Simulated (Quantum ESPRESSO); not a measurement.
Runs of Quantum ESPRESSO 7.5 on LiRh. The structure is hexagonal, space group P-6m2 (No. 187). The conventional cell has a = 2.652 Å, b = 2.652 Å, c = 4.327 Å, α = 90.00°, β = 90.00°, γ = 120.00°. Rh (site symmetry -6m2) is surrounded by 6 Li at 2.65 Å and 6 Rh at 2.65 Å. Li (site symmetry -6m2) has 6 Rh at 2.65 Å and 6 Li at 2.65 Å as nearest neighbours. The cell comes from a database or a generator and needn't be the stable form of this composition.

```tsv
task	level	potentials or basis	U	cell	k mesh	cutoff (eV)	smearing	mixing beta	iterations	form of the LDA correlation	start of the occupations	hubbard projectors	mesh quality	gap on the mesh (eV)	pressure (GPa)	V0 of scaled cells (Å³/atom)	B0 (GPa)
equation of state	PBEsol	GBRV 1.5 PBEsol	-	as given	11 × 11 × 6	612	fermi-dirac 0.05 eV	0.5	-	-	-	-	not flagged	-	-	12.91	130
energy-loss spectrum	PBEsol	GBRV 1.5 PBEsol	-	as given	8 × 8 × 4	612	cold 0.272 eV	0.5	400	-	-	-	coarse	none	-2.8	-	-
phonons	LDA	PseudoDojo 0.4.1 SR LDA standard	-	relaxed	11 × 11 × 6	1197	cold 0.272 eV	0.5	-	PW92	-	-	not flagged	none	-0.1	-	-
Hubbard U by linear response	PBEsol+U	PseudoDojo 0.4.1 SR PBEsol standard	Rh d U = 4.5 eV	as given	8 × 8 × 4	1197	cold 0.272 eV	0.3	-	-	default	atomic	coarse	none	-5.4	-	-
equation of state	PBEsol	PseudoDojo 0.4.1 SR PBEsol standard	-	as given	11 × 11 × 6	1197	fermi-dirac 0.05 eV	0.5	-	-	-	-	not flagged	-	-	12.91	129
band structure	PBEsol	GBRV 1.5 PBEsol	-	as given	11 × 11 × 6	612	fermi-dirac 0.05 eV	0.5	-	-	-	-	not flagged	none	-2.6	-	-
band structure	LDA	PseudoDojo 0.4.1 SR LDA standard	-	as given	11 × 11 × 6	1197	fermi-dirac 0.05 eV	0.5	-	PW92	-	-	not flagged	none	(c)	-	-
phonon dispersion	LDA	GBRV 1.5 LDA	-	relaxed	8 × 8 × 4	612	cold 0.2 eV	0.5	-	PZ81	-	-	coarse	none	0.0	-	-
phonons	LDA	GBRV 1.5 LDA	-	relaxed	11 × 11 × 6	612	gaussian 0.2 eV	0.5	-	PZ81	-	-	not flagged	none	0.0	-	-
equation of state	LDA	PseudoDojo 0.4.1 SR LDA standard	-	as given	11 × 11 × 6	1197	fermi-dirac 0.05 eV	0.5	-	PW92	-	-	not flagged	-	-	12.51	(a)
equation of state	LDA	GBRV 1.5 LDA	-	as given	11 × 11 × 6	612	fermi-dirac 0.05 eV	0.5	-	PZ81	-	-	not flagged	-	-	12.52	143
Hubbard U by linear response	LDA+U	PseudoDojo 0.4.1 SR LDA standard	Rh d U = 5.3 eV	as given	8 × 8 × 4	1197	cold 0.272 eV	0.3	-	PW92	default	atomic	coarse	none	(b)	-	-
```

Alike in all rows: no spin polarisation.

Question: Estimate the missing entries.

Answer: (a) 142; (b) -9.6; (c) -6.6.

Caveats: some runs use coarse meshes; the cell was scaled at fixed shape and fractional positions, which overstates the stiffness of a crystal with free parameters, most of all of layers and chains (some runs); the mesh is thin for the phonons of a metal (some runs); U without spin polarisation on a metal has little footing (some runs); the U is typed as a test and isn't derived for this compound (some runs); the wave vector is under the mesh spacing, so the intraband response is poorly sampled (some runs); the Lanczos chain is short for so many electrons, so humps in the spectrum may be artefacts (some runs).

A k mesh can miss the band edges, and the runs leave out spin-orbit coupling on Rh.

A gap of «none» marks a metal or a gap under the smearing width.

Not every run made on this cell is shown here.

Cost: 12 timed runs behind this took 10 s to 16 min of wall time each (median 3.1 min), on 1 to 2 threads or MPI ranks of various AMD EPYC, Arm Neoverse and Intel Xeon processors. Among them: PBEsol band structure (2 atoms), 10 s on 2 MPI ranks; LDA band structure (2 atoms), 41 s on one thread; LDA equation of state (2 runs, 2 atoms), 38 s to 3 min each on 1 to 2 threads or MPI ranks; PBEsol equation of state (2 runs, 2 atoms), 42 s to 3.1 min each on 1 to 2 threads or MPI ranks; LDA phonon run (2 runs), 3.9 to 8.2 min each on one thread. Each time covers all that its run computed. The hosts were shared with other jobs, which can slow a run.
